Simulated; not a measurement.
ScTlTe2: convergence with k mesh

Input of the first run (k mesh 2 × 2 × 2); the others differ in this setting and in those tied to it:

File input.yaml:

```yaml
crystal:
  lattice:
    - [2.1369024629, 1.2337412122, 8.073167017]
    - [-2.1369024629, 1.2337412122, 8.073167017]
    - [0.0, -2.4674824244, 8.073167017]
  atoms:
    - { symbol: Tl, position: [0.491353, 0.482805, 0.520277] }
    - { symbol: Te, position: [0.261746, 0.262103, 0.274103] }
    - { symbol: Te, position: [0.735109, 0.73925, 0.723432] }
    - { symbol: Sc, position: [-0.005181, 0.011918, -0.009527] }
hamiltonian:
  xc: r2scan
  pseudopotentials: { kind: paw }
kpoints:
  mp_grid: { grid: [2, 2, 2] }
scf:
  occupations: { method: methfessel_paxton, width: 0.05 }
output:
  forces: true
  stress: true
  eigenvalues: true
```

Potentials or basis: built-in PAW.

Command:

```bash
$ dft run input.yaml --threads 2 --pin off --max-ram 5632MiB --backend cpu --events-out ev --progress --plain --runs-dir out
```

The cell isn't the ideal one: atoms moved at random, drawn with an rms of 0.05 Å.

The cell comes from a database or a generator and needn't be the stable form of this composition.

Hardware: 2 threads of Arm Neoverse V2, on a shared host.

| k mesh | energy less the tightest run, at zero smearing (meV/atom) | pressure (GPa) | largest force (eV/Å) | gap on the mesh (eV) | SCF cycles | CPU time (s) | peak memory (GiB) |
| --- | --- | --- | --- | --- | --- | --- | --- |
| 2 × 2 × 2 | 233.73 | 2.67 | 0.350 | 0.178 | 8 | 10 | 0.66 |
| 3 × 3 × 3 | 39.61 | 0.69 | 0.166 | 0.866 | 7 | 15 | 0.62 |
| 4 × 4 × 4 | 10.43 | 0.36 | 0.226 | 0.298 | 7 | 25 | 0.66 |
| 5 × 5 × 5 | 3.27 | 0.26 | 0.243 | 0.535 | 7 | 46 | 0.73 |
| 7 × 7 × 7 | 0.38 | 0.21 | 0.247 | 0.437 | 7 | 100 | 1.1 |
| 8 × 8 × 8 | 0.14 | 0.21 | 0.248 | 0.317 | 7 | 150 | 1.3 |
| 10 × 10 × 10 | 0.02 | 0.21 | 0.248 | 0.318 | 7 | 300 | 2.1 |
| 12 × 12 × 12 | 0.00 | 0.21 | 0.248 | 0.318 | 7 | 500 | 3.2 |

Against the tightest run, the energy stays within 1 meV/atom from 7 × 7 × 7 on; the pressure stays within 0.1 GPa from 5 × 5 × 5 on; the largest force stays within 0.005 eV/Å from 7 × 7 × 7 on; the gap on the mesh stays within 0.01 eV from 8 × 8 × 8 on. Meshes of other sizes hit other points, so gaps and Fermi surfaces needn't settle smoothly. The tightest run that finished is the yardstick and may itself not be fully converged.

Caveat, for the tightest run too: spin-orbit coupling is left out, which as a rule narrows the gap of such compounds by several tenths of an eV; the PAW data sets come from PBE, with cores solved anew for the run's functional, which leaves a small shift of forces and pressure.
